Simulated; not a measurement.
# Co2CuS4 (Fd-3m): from the first guess to the electronic structure, part 4 of 4

Task: find the zero-pressure cell of Co2CuS4 (Fd-3m) and describe its electrons.

DFT PBE+U (U_eff = 3.3 eV on Co 3d), scalar-relativistic, plane waves, PAW. The steps go on from the part before.

## (9) A single point with the electronic structure

input.yaml reads:

```yaml
crystal:
  lattice:
    - [0.0, 4.7530345959, 4.7530345959]
    - [4.7530345959, 0.0, 4.7530345959]
    - [4.7530345959, 4.7530345959, 0.0]
  atoms:
    - { symbol: Co, position: [0.125, 0.125, 0.125], spin: 0.05 }
    - { symbol: Co, position: [0.625, 0.125, 0.125], spin: 0.05 }
    - { symbol: Co, position: [0.125, 0.125, 0.625], spin: 0.05 }
    - { symbol: Co, position: [0.125, 0.625, 0.125], spin: 0.05 }
    - { symbol: Cu, position: [0.75, 0.75, 0.75], spin: 0.05 }
    - { symbol: Cu, position: [0.5, 0.5, 0.5], spin: 0.05 }
    - { symbol: S, position: [0.8874165152, 0.8874165152, 0.8874165152] }
    - { symbol: S, position: [0.9122495455, 0.3625834848, 0.3625834848] }
    - { symbol: S, position: [0.8874165152, 0.8874165152, 0.3377504545] }
    - { symbol: S, position: [0.3625834848, 0.9122495455, 0.3625834848] }
    - { symbol: S, position: [0.3377504545, 0.8874165152, 0.8874165152] }
    - { symbol: S, position: [0.3625834848, 0.3625834848, 0.3625834848] }
    - { symbol: S, position: [0.8874165152, 0.3377504545, 0.8874165152] }
    - { symbol: S, position: [0.3625834848, 0.3625834848, 0.9122495455] }
basis:
  ecutwfc: 420
  ecutrho_ratio: 4
kpoints:
  mp_grid: { grid: [4, 4, 4] }
  band_path:
    path:
      - [[0.0, 0.0, 0.0], [0.5, 0.0, 0.5], [0.625, 0.25, 0.625]]
      - [[0.375, 0.375, 0.75], [0.0, 0.0, 0.0], [0.5, 0.5, 0.5], [0.5, 0.25, 0.75], [0.5, 0.0, 0.5]]
    npoints: 10
hamiltonian:
  xc: pbe
  hubbard: { sites: [{ species: Co, l: d, u_eff: 3.3 }] }
scf:
  occupations: { method: gaussian, width: 0.05 }
  lower_state_search: "off"
  n_extra_bands: 45
output:
  forces: true
  stress: true
  eigenvalues: true
  populations: true
  hubbard: { sites: [{ species: Co, l: d }] }
  dos: { projected: true, de: 0.02, nscf_kmesh: { grid: [6, 6, 6] } }
  bader: false
magnetization:
  spin_polarized: true
checkpoint:
  read: start.run
  write: ck
  compress: false
  write_wavefunctions: false
  write_every: 100000
```

start.run is the folder with the converged state of an earlier run on this cell.

Launch:

```
dft run input.yaml --threads 8 --pin off --max-ram 22528MiB --backend cpu --events-out ev --progress --plain --runs-dir out
```

The program printed:

```text
Warning: checkpoint.read: spin seed differs: saved 3a16d0570870…, current df836ce852a7…; the loaded state replaces the seed-built initial guess (but the starting_ns of a DFT+U solve that opens without the state's occupation matrices), so the run may converge into the producing seed's basin, or, where the symmetry group that follows from this deck's starting moments and starting_ns does not hold the saved magnetisation, lose that magnetisation at its first build. Where atoms have moved since the state was saved, this difference can also decide whether moments are moved with them. A self-consistent run of this deck without the state starts from its starting moments and, under a DFT+U term, its starting_ns
Warning: RAYON_NUM_THREADS=8 ignored (pool sized by the plan → 8); use --threads N
Co: projections on atomic orbitals take those of the free atom [Ne] 3s2 3p6 3d7 4s2, of charge +0.00 (hamiltonian.pseudopotentials.projection_atoms); the dataset's partial waves leave at most 1.4e-6 of an orbital's norm unspanned inside its sphere
Cu: projections on atomic orbitals take those of the free atom [Ne] 3s2 3p6 3d10 4s1, of charge +0.00 (hamiltonian.pseudopotentials.projection_atoms); the dataset's partial waves leave at most 2.0e-6 of an orbital's norm unspanned inside its sphere
S: projections on atomic orbitals take those of the free atom [Ne] 3s2 3p4, of charge +0.00 (hamiltonian.pseudopotentials.projection_atoms); the dataset's partial waves leave at most 1.6e-7 of an orbital's norm unspanned inside its sphere
scf.n_extra_bands = 45 over 77 filled bands (N_el = 154.0): the run solves 122 bands
[... 10 set-up lines as earlier in the session ...]
Crystal: 14 atoms, lattice volume = 214.755 Å³
Basis set: ecut = 420 eV, 4279 PW (Γ), exchange–correlation on 90×90×90 points (8 copies of the dense FFT grid, shifted against one another)
Bands: 122, of which v1, the nominal top of the filled ones, is band 77 counted from 1 (76 counted from 0)
[... 2 set-up lines as earlier in the session ...]
Magnetic group: BNS 227.128 (UNI 1630), of the structure as read, at distance tolerance 6.0e-5 Å
k-points: 8 of 64
[... 8 set-up lines as earlier in the session ...]
Stability of the state it starts from, as read at its close in the collinear treatment: not read negative (Ritz values of 1 − χ₀K, real part plus size of imaginary part, from 0.49 to 0.89, by its mixing steps under the symmetry group of the SCF that read it); its run was given moments
Starting moments: Σ|m| = 0.3 μB on 6 of 14 sites; this step starts from the density that it was given
[... 2 set-up lines as earlier in the session ...]
iter 1 solved again at ethr=2.97e-7 eV; its pass at ethr=3.10e-3 eV (dr2=4.57e-4 eV) is discarded
SCF iter   1: F=—  HF=-40969.149062 eV  |F-HF|=—  |Δ(HF+E_count)|=         —  Δρ=8.13e-7 (↑5.15e-7 ↓8.13e-7)  dr2=1.46e-9  dr2_m=1.15e-10  M=-0.000 μB ∫|m|=0.000 μB  β_m=0.30  ethr=2.97e-7  ⟨swp⟩=5.9  Hψ=13508  notcnv=0  defer=2
eigensolver tolerance schedule: the retry pair's looser diagonalisation over-reported the residual by 313284.90 of it (diagonalisation noise at an unbounded share of the residual, at the tolerance the schedule requests for it); recorded, not acted on — ethr = c·dr2/N_el stays at c = 1.0e-1
preconditioner: auto → Kerker (q_TF=auto, 2.581 Å⁻¹)  [metal: Δε(μ)=0.017 eV  Ē_g=12.621 eV  σ=0.050 eV  W_gap=0.19  n_scr=58 (ndim 8)  ℏωp=26.1 eV  f_vac=0.019  D(μ)=13.39/eV (n_scr^D=136)]
spin=Collinear: Kerker preconditioning applied to the charge; magnetization (m = ρ↑ − ρ↓) channel mixes plain (no charge-response kernel on spin).
SCF iter   2: F=—  HF=-40969.148841 eV  |F-HF|=—  |Δ(HF+E_count)|=   2.21e-4  Δρ=5.53e-7 (↑5.53e-7 ↓2.33e-7)  dr2=6.91e-10  dr2_m=9.88e-11  M=-0.000 μB ∫|m|=0.000 μB  β_m=0.26  ethr=1.00e-12  ⟨swp⟩=8.9  Hψ=8863  notcnv=0
SCF iter   3: F=-40969.148841 eV  HF=-40969.148841 eV  |F-HF|=3.64e-11  |Δ(HF+E_count)|=  8.00e-11  Δρ=2.62e-7 (↑2.04e-7 ↓2.62e-7)  dr2=3.25e-11  dr2_m=9.23e-11  M=-0.000 μB ∫|m|=0.000 μB  ethr=1.00e-12  ⟨swp⟩=1.0  Hψ=4044  notcnv=0
WARN: the starting moments were not kept: the SCF closed with an absolute magnetisation of 1.1e-4 μB, where they sum to 0.3 μB in size (6 sites). That is at most 0.1 of that sum. Measured as dr2_m measures the in/out step, that magnetisation stands 1.3e-9 eV from none, at or under the dr2_threshold of 1.0e-7 eV: it is no larger than a step whose dr2_m would equal this threshold. The system may hold no moment; this SCF shows only that its start led to no more than that. This SCF took its magnetisation from a saved state (the deck's checkpoint.read, a session's seed or a resume), or from the single point or search that the run made first, and not from the starting moments. Where the run's atoms have moved since that state, how it is taken is a key of its own (checkpoint.density_extrapolation: follow_atoms, where typed, takes the whole of its magnetisation to them with its atoms, but for some exceptions; the density_extrapolation keyword of a session's seed is the same key). To be rid of a resumed run's state, run its deck in a fresh run directory. To be rid of the state of a single point that the run made first, give starting moments in the input or, where a deck that gives them still makes one, type scf.lower_state_search: off. To try another start, run it without that state.
SCF 1 converged in 3 iterations: F = -40969.148841 eV  dr2 = 3.25e-11
NSCF: frozen V_eff on 62 k-points
NSCF: frozen V_eff on 16 k-points
SCF converged after 3 iterations
Magnetization: -0.0000 μB (77.0000 up, 77.0000 down)
Absolute magnetization: 0.0001 μB (∫|ρ↑−ρ↓|, with the PAW one-centre terms)
Spin contamination: 0.0000 ħ² per cell (⟨S²⟩ above its minimum at these occupations)
Per-site moments (μB) at R_I (Å): [(9.754903843850135e-6, 0.9341661490442248), (9.754903843858443e-6, 0.9341661490442242), (9.754903844042665e-6, 0.9341661490442242), (9.754903844082683e-6, 0.9341661490442242), (-5.1070029246175145e-6, 0.9333069118734999), (-5.107002924029366e-6, 0.9333069118734999), (-5.159445881694173e-6, 0.9333069118734999), (-5.159445881844371e-6, 0.9333069118734999), (-5.159445881701612e-6, 0.9333069118735003), (-5.159445881776802e-6, 0.9333069118734999), (-5.159445881525664e-6, 0.9333069118735003), (-5.159445881816235e-6, 0.9333069118735001), (-5.159445881553584e-6, 0.9333069118735003), (-5.159445882069142e-6, 0.9333069118734999)]
Free energy (F): -40969.148841 eV
Harris-Foulkes:  -40969.148841 eV  (|F-HF|=3.64e-11)
Internal energy: -40969.132097 eV  (E = F + TS)
E sigma→0 (E₀):  -40969.140469 eV
Entropy (-TS):   -0.016744 eV (-1.196 meV/atom)
Fermi energy:    9.935237 eV
--- Per-component energies (eV) ---
  E_band       = -2353.700149
  E_kinetic    = 3275.195144
  E_local      = -27760.150382  (includes V_loc(G=0)·N_el)
  E_nonlocal   = 2830.724978
  E_hartree    = 11993.937420
  E_xc         = -1592.621360
  E_vxc        = -1752.934409  (∫ρ·V_xc dr)
  E_hubbard    = 7.888324  (on-site DFT+U / exact-exchange correction)
  E_vhub       = -35.774558  (the Hubbard potential's part of the band-sum identity)
  E_paw        = -14190.187349  (= ΣΔE_a)
  E_vpaw       = -2898.636817  (= ΣTr[D̂ρ^β])
  E_aug_tail   = 0.000923  (compensation charges beyond the density's cutoff)
  E_ewald      = -15533.919795
  E_smearing   = -0.016744  (= −TS)
  E_closure    = -0.000000  (closes the sum)
  Σ components = -40969.148841   (vs F -40969.148841, Δ=0.00e0)
--- Forces (eV/Å), atoms counted from 1 ---
  atom   1  Co     0.00000000    -0.00000000     0.00000000
  atom   2  Co     0.00000000    -0.00000000     0.00000000
  atom   3  Co     0.00000000     0.00000000     0.00000000
  atom   4  Co    -0.00000000    -0.00000000    -0.00000000
  atom   5  Cu    -0.00000000    -0.00000000     0.00000000
  atom   6  Cu    -0.00000000     0.00000000    -0.00000000
  atom   7  S      0.00452719     0.00452719     0.00452719
  atom   8  S     -0.00452719     0.00452719     0.00452719
  atom   9  S     -0.00452719    -0.00452719     0.00452719
  atom  10  S      0.00452719    -0.00452719     0.00452719
  atom  11  S      0.00452719    -0.00452719    -0.00452719
  atom  12  S     -0.00452719    -0.00452719    -0.00452719
  atom  13  S     -0.00452719     0.00452719    -0.00452719
  atom  14  S      0.00452719     0.00452719    -0.00452719
  max |Σ_I F_I| component: 8.67e-18 eV/Å
--- Stress (GPa, compression-positive) ---
       -0.074500       0.000000      -0.000000
        0.000000      -0.074500       0.000000
       -0.000000       0.000000      -0.074500
  P = ⅓ Tr σ = -0.0745 GPa (-0.745 kbar)
--- Band table (eV; the first three rows and the last of 16) ---
  k-point 0 ↑: bands = ["-102.3696", "-102.3696", "-84.2433", "-84.2428", "-84.2428", "-84.2428", "-59.7436", "-59.7436", "-59.7436", "-59.7435", "-59.7435", "-59.7435", "-47.5664", "-47.5580", "-47.5580", "-47.5580", "-47.5470", "-47.5470", "-47.5462", "-47.5462", "-47.5462", "-47.5439", "-47.5439", "-47.5439", "-4.9000", "-3.1532", "-2.6081", "-2.6081", "-2.6081", "-2.3971", "-2.3971", "-2.3971", "2.7194", "3.5935", "3.5935", "3.5935", "3.8968", "4.6585", "4.6585", "5.8730", "5.8730", "6.1100", "6.1100", "6.1100", "6.4646", "6.4646", "6.4646", "6.8256", "6.8256", "6.8256", "7.2138", "7.2138", "7.6493", "7.6493", "7.6493", "7.6869", "7.8321", "7.8321", "7.9629", "7.9629", "7.9629", "7.9633", "7.9633", "8.0859", "8.0859", "8.0859", "8.1559", "8.1559", "8.1559", "8.2782", "8.2782", "8.2782", "8.7524", "8.7524", "8.7524", "10.5158", "10.5158", "10.5158", "12.4740", "12.4740", "12.4740", "12.5335", "12.5335", "12.5335", "12.6120", "12.6120", "14.3768", "14.3768", "14.3768", "14.3994", "15.0408", "16.1364", "16.1364", "16.1364", "16.7369", "17.4966", "17.4966", "17.6322", "17.6322", "17.6322", "18.8275", "18.8275", "18.8275", "18.9030", "18.9030", "19.8617", "19.8617", "19.8617", "23.3514", "23.3514", "23.3514", "23.8830", "23.9990", "24.3958", "24.3958", "24.6421", "24.6421", "24.6421", "24.9697", "24.9697", "25.3267", "25.3267"]
  k-point 1 ↑: bands = ["-102.3696", "-102.3696", "-84.2432", "-84.2428", "-84.2427", "-84.2427", "-59.7436", "-59.7436", "-59.7436", "-59.7435", "-59.7435", "-59.7435", "-47.5654", "-47.5587", "-47.5579", "-47.5579", "-47.5468", "-47.5468", "-47.5465", "-47.5461", "-47.5461", "-47.5443", "-47.5443", "-47.5439", "-4.7163", "-3.3653", "-2.7896", "-2.6065", "-2.6065", "-2.4178", "-2.4178", "-2.3906", "3.0753", "3.8298", "3.8298", "3.8978", "4.2455", "4.7860", "4.7860", "5.7027", "5.7027", "5.9590", "6.1421", "6.1421", "6.1805", "6.4490", "6.4490", "6.6598", "6.6598", "6.7434", "7.0107", "7.0107", "7.1392", "7.4807", "7.4807", "7.5502", "7.6419", "7.6419", "7.7257", "7.7257", "8.0747", "8.1086", "8.1086", "8.1540", "8.1964", "8.1964", "8.2516", "8.2516", "8.2729", "8.5262", "8.6105", "8.6105", "8.6406", "8.9233", "8.9233", "9.8256", "10.3760", "10.3760", "11.9125", "12.0122", "12.0122", "12.1871", "12.2445", "12.2445", "12.5190", "12.5190", "14.6669", "15.0199", "15.0199", "15.2981", "15.8172", "16.4635", "16.9403", "16.9403", "17.2774", "17.5101", "17.5101", "17.6329", "18.2706", "18.2706", "18.6792", "18.6792", "19.3054", "19.4528", "19.4528", "19.6106", "20.2076", "20.2076", "22.3725", "22.6189", "22.6189", "22.8708", "23.0002", "23.0002", "23.3155", "23.4647", "23.4647", "23.9267", "23.9267", "24.5449", "24.6308", "24.6308"]
  k-point 2 ↑: bands = ["-102.3696", "-102.3696", "-84.2431", "-84.2429", "-84.2427", "-84.2427", "-59.7436", "-59.7436", "-59.7436", "-59.7435", "-59.7435", "-59.7435", "-47.5642", "-47.5596", "-47.5578", "-47.5578", "-47.5468", "-47.5467", "-47.5467", "-47.5458", "-47.5458", "-47.5449", "-47.5449", "-47.5439", "-4.3941", "-3.7899", "-2.8290", "-2.6033", "-2.6033", "-2.4401", "-2.4401", "-2.4365", "3.5844", "4.0813", "4.1882", "4.1882", "4.7367", "4.8691", "4.8691", "5.4656", "5.4656", "5.4969", "6.2054", "6.2054", "6.3290", "6.3290", "6.3489", "6.4381", "6.4381", "6.5718", "6.6748", "6.8896", "6.8896", "7.3723", "7.3742", "7.3742", "7.6124", "7.6124", "7.6564", "7.6564", "7.9920", "8.1543", "8.1599", "8.1599", "8.2217", "8.2217", "8.2413", "8.2413", "8.4568", "8.5580", "8.7071", "8.7771", "8.7771", "9.2710", "9.5773", "9.5773", "9.8168", "9.8168", "11.5039", "11.7303", "11.7303", "11.9015", "11.9015", "11.9076", "12.4923", "12.4923", "14.8606", "15.7866", "16.0595", "16.0595", "16.2268", "16.5095", "16.5095", "17.4984", "17.7018", "18.0785", "18.0785", "18.3144", "18.8737", "18.8737", "19.5768", "19.7662", "19.7662", "20.2972", "20.4904", "20.4904", "20.8950", "20.8950", "20.9203", "21.0946", "21.0946", "21.3863", "21.5112", "21.5112", "21.8362", "21.8362", "21.9781", "22.7392", "22.7449", "22.7449", "23.2546", "23.2546"]
  k-point 7 ↓: bands = ["-102.3696", "-102.3696", "-84.2430", "-84.2430", "-84.2427", "-84.2427", "-59.7436", "-59.7436", "-59.7435", "-59.7435", "-59.7435", "-59.7435", "-47.5619", "-47.5619", "-47.5575", "-47.5575", "-47.5469", "-47.5469", "-47.5461", "-47.5461", "-47.5453", "-47.5453", "-47.5446", "-47.5446", "-3.9929", "-3.9929", "-3.0674", "-3.0674", "-2.4141", "-2.4141", "-2.3678", "-2.3678", "4.2039", "4.2039", "4.3898", "4.3898", "5.1001", "5.1001", "5.1065", "5.1065", "5.3752", "5.3752", "5.7498", "5.7498", "6.1073", "6.1073", "6.3756", "6.3756", "6.5632", "6.5632", "6.8315", "6.8315", "7.2208", "7.2208", "7.3884", "7.3884", "7.6116", "7.6116", "7.7370", "7.7370", "7.8767", "7.8767", "7.9038", "7.9038", "8.1720", "8.1720", "8.3569", "8.3569", "8.4828", "8.4828", "8.9323", "8.9323", "8.9930", "8.9930", "9.5697", "9.5697", "9.6135", "9.6135", "11.2473", "11.2473", "11.6016", "11.6016", "11.8320", "11.8320", "12.2255", "12.2255", "16.6525", "16.6525", "16.9341", "16.9341", "17.1963", "17.1963", "17.8790", "17.8790", "18.1760", "18.1760", "18.3332", "18.3332", "18.7816", "18.7816", "19.1316", "19.1316", "19.4957", "19.4957", "19.7216", "19.7216", "20.0538", "20.0538", "20.4594", "20.4594", "21.1148", "21.1148", "21.7470", "21.7470", "21.9706", "21.9706", "22.0455", "22.0455", "22.2511", "22.2511", "22.9282", "22.9282"]
Occupation matrices written to <dir>
--- Löwdin populations: 14 sites ---
  site symbol       q [e]    m [muB]
     0     Co     16.4486     0.0000
     1     Co     16.4486     0.0000
     2     Co     16.4486     0.0000
     3     Co     16.4486     0.0000
     4     Cu     18.2825    -0.0000
     5     Cu     18.2825    -0.0000
     6      S      6.3015    -0.0000
     7      S      6.3015    -0.0000
     8      S      6.3015    -0.0000
     9      S      6.3015    -0.0000
    10      S      6.3015    -0.0000
    11      S      6.3015    -0.0000
    12      S      6.3015    -0.0000
    13      S      6.3015    -0.0000
  spilling = 0.007976 (of n_electrons = 154.000000)
--- Occupation matrices: 4 shells (run DFT+U table (all-electron-ortho-atomic); ε = 4.67e-4) ---
  Co0 d_3D: site group D3d (-3m)
  Co0 d_3D up     Tr n = 3.9054  λ = 0.503 0.503 0.961 0.969 0.969  [2× z2 0.50 (Eg 1.00) Eg(1.00) | xz 0.33 (T2g 1.00) A1g(1.00) | 2× xz 0.33 (T2g 1.00) Eg(1.00)]
  Co0 d_3D dn     Tr n = 3.9054  λ = 0.503 0.503 0.961 0.969 0.969  [2× z2 0.50 (Eg 1.00) Eg(1.00) | xz 0.33 (T2g 1.00) A1g(1.00) | 2× xz 0.33 (T2g 1.00) Eg(1.00)]
  Co1 d_3D: site group D3d (-3m)
  Co1 d_3D up     Tr n = 3.9054  λ = 0.503 0.503 0.961 0.969 0.969  [2× z2 0.50 (Eg 1.00) Eg(1.00) | xz 0.33 (T2g 1.00) A1g(1.00) | 2× xz 0.33 (T2g 1.00) Eg(1.00)]
  Co1 d_3D dn     Tr n = 3.9054  λ = 0.503 0.503 0.961 0.969 0.969  [2× z2 0.50 (Eg 1.00) Eg(1.00) | xz 0.33 (T2g 1.00) A1g(1.00) | 2× xz 0.33 (T2g 1.00) Eg(1.00)]
  Co2 d_3D: site group D3d (-3m)
  Co2 d_3D up     Tr n = 3.9054  λ = 0.503 0.503 0.961 0.969 0.969  [2× z2 0.50 (Eg 1.00) Eg(1.00) | xz 0.33 (T2g 1.00) A1g(1.00) | 2× xz 0.33 (T2g 1.00) Eg(1.00)]
  Co2 d_3D dn     Tr n = 3.9054  λ = 0.503 0.503 0.961 0.969 0.969  [2× z2 0.50 (Eg 1.00) Eg(1.00) | xz 0.33 (T2g 1.00) A1g(1.00) | 2× xz 0.33 (T2g 1.00) Eg(1.00)]
  Co3 d_3D: site group D3d (-3m)
  Co3 d_3D up     Tr n = 3.9054  λ = 0.503 0.503 0.961 0.969 0.969  [2× z2 0.50 (Eg 1.00) Eg(1.00) | xz 0.33 (T2g 1.00) A1g(1.00) | 2× xz 0.33 (T2g 1.00) Eg(1.00)]
  Co3 d_3D dn     Tr n = 3.9054  λ = 0.503 0.503 0.961 0.969 0.969  [2× z2 0.50 (Eg 1.00) Eg(1.00) | xz 0.33 (T2g 1.00) A1g(1.00) | 2× xz 0.33 (T2g 1.00) Eg(1.00)]
  Tr n, λ and their labels are of the run-group-symmetrised matrices; stabiliser: 96 of 96 elements of G0×{1,Θ} (closed), max defect 1.2e-5 at τ = 9.9e-5
```

Run time: 13 s. Hardware: 8 threads of Intel Xeon 6975P-C (Granite Rapids), shared host; peak memory 2.9 GiB.

In short: volume 15.340 Å³/atom, pressure -0.07 GPa, a metal on this mesh, no moment left.

Levels next to the Fermi level at the named points, in eV from the Fermi level:

| point | filled | empty |
| --- | --- | --- |
| Γ ↑ | -1.18 -1.18 -1.18 | 0.58 0.58 0.58 |
| X ↑ | -0.41 -0.24 -0.24 | 1.19 1.19 1.20 |
| U ↑ | -0.46 -0.24 -0.19 | 1.23 1.35 1.53 |
| K ↑ | -0.46 -0.24 -0.19 | 1.23 1.35 1.53 |
| L ↑ | -0.36 -0.12 -0.12 | 1.57 1.79 1.79 |
| W ↑ | -0.37 -0.32 -0.32 | 1.31 1.31 1.67 |
| Γ ↓ | -1.18 -1.18 -1.18 | 0.58 0.58 0.58 |
| X ↓ | -0.41 -0.24 -0.24 | 1.19 1.19 1.20 |
| U ↓ | -0.46 -0.24 -0.19 | 1.23 1.35 1.53 |
| K ↓ | -0.46 -0.24 -0.19 | 1.23 1.35 1.53 |
| L ↓ | -0.36 -0.12 -0.12 | 1.57 1.79 1.79 |
| W ↓ | -0.37 -0.32 -0.32 | 1.31 1.31 1.67 |

Bands that cross the Fermi level on the path (counted from 0), with the number of crossings: 75 ↑: 3, 76 ↑: 3, 77 ↑: 3, 75 ↓: 3, 76 ↓: 3, 77 ↓: 3.

Counts of states by energy window, in eV from the Fermi level:

| from | to | up | down | S 3p | Co 3d | Cu 3d |
| --- | --- | --- | --- | --- | --- | --- |
| -7 | -6 | 1.09 | 1.09 | 1.51 | 0.34 | 0.05 |
| -6 | -5 | 4.45 | 4.45 | 6.17 | 1.16 | 0.49 |
| -5 | -4 | 4.82 | 4.82 | 6.04 | 2.31 | 0.84 |
| -4 | -3 | 9.10 | 9.10 | 8.56 | 5.38 | 3.70 |
| -3 | -2 | 9.43 | 9.43 | 2.71 | 7.21 | 8.34 |
| -2 | -1 | 11.44 | 11.44 | 6.12 | 11.77 | 4.03 |
| -1 | 0 | 4.39 | 4.39 | 3.96 | 2.78 | 1.61 |
| 0 | 1 | 1.25 | 1.25 | 1.74 | 0.31 | 0.37 |
| 1 | 2 | 3.74 | 3.74 | 2.74 | 3.81 | 0.14 |
| 2 | 3 | 4.26 | 4.26 | 4.32 | 3.64 | 0.15 |
| 3 | 4 | 0.00 | 0.00 | 0.00 | 0.00 | 0.00 |
| 4 | 5 | 0.20 | 0.20 | 0.04 | 0.01 | 0.00 |
| 5 | 6 | 1.65 | 1.65 | 0.40 | 0.06 | 0.01 |

The projection uses the shells of the potentials' files: it has no valence p orbitals on Co, Cu, so such weight is missing from the shares.

The shells' filling, with natural orbitals sorted by occupation:

| shell | channel | electrons | over 0.8 | 0.2 to 0.8 | under 0.2 |
| --- | --- | --- | --- | --- | --- |
| Co 3d (atom 1) | up | 3.91 | 3 | 2 | 0 |
| Co 3d (atom 1) | down | 3.91 | 3 | 2 | 0 |

## (10) Summary of results

What follows sums up all 4 parts. Changes of volume or cell count from the first structure of part 1.

| quantity | value |
| --- | --- |
| space group | Fd-3m (No. 227) |
| conventional cell | a = 9.506 Å, b = 9.506 Å, c = 9.506 Å, α = 90.00°, β = 90.00°, γ = 90.00° |
| volume | 15.340 Å³/atom |
| pressure | -0.07 GPa |
| gap | none (metal) |
| states at the Fermi level | about 5.4 (mean within 0.5 eV; 7.8 at the level itself) per eV per cell |

**Reading.** From the first run shown, the volume went from 15.14 to 15.34 Å³/atom (+1.3 %) in 6 runs, where the pressure is zero within 0.07 GPa. Bands cross the Fermi level, so it is a metal at this level; the largest share of the states at the Fermi level is S 3p (66 % of the projected weight). A run loses the moments it was seeded with; other starts can end magnetic.
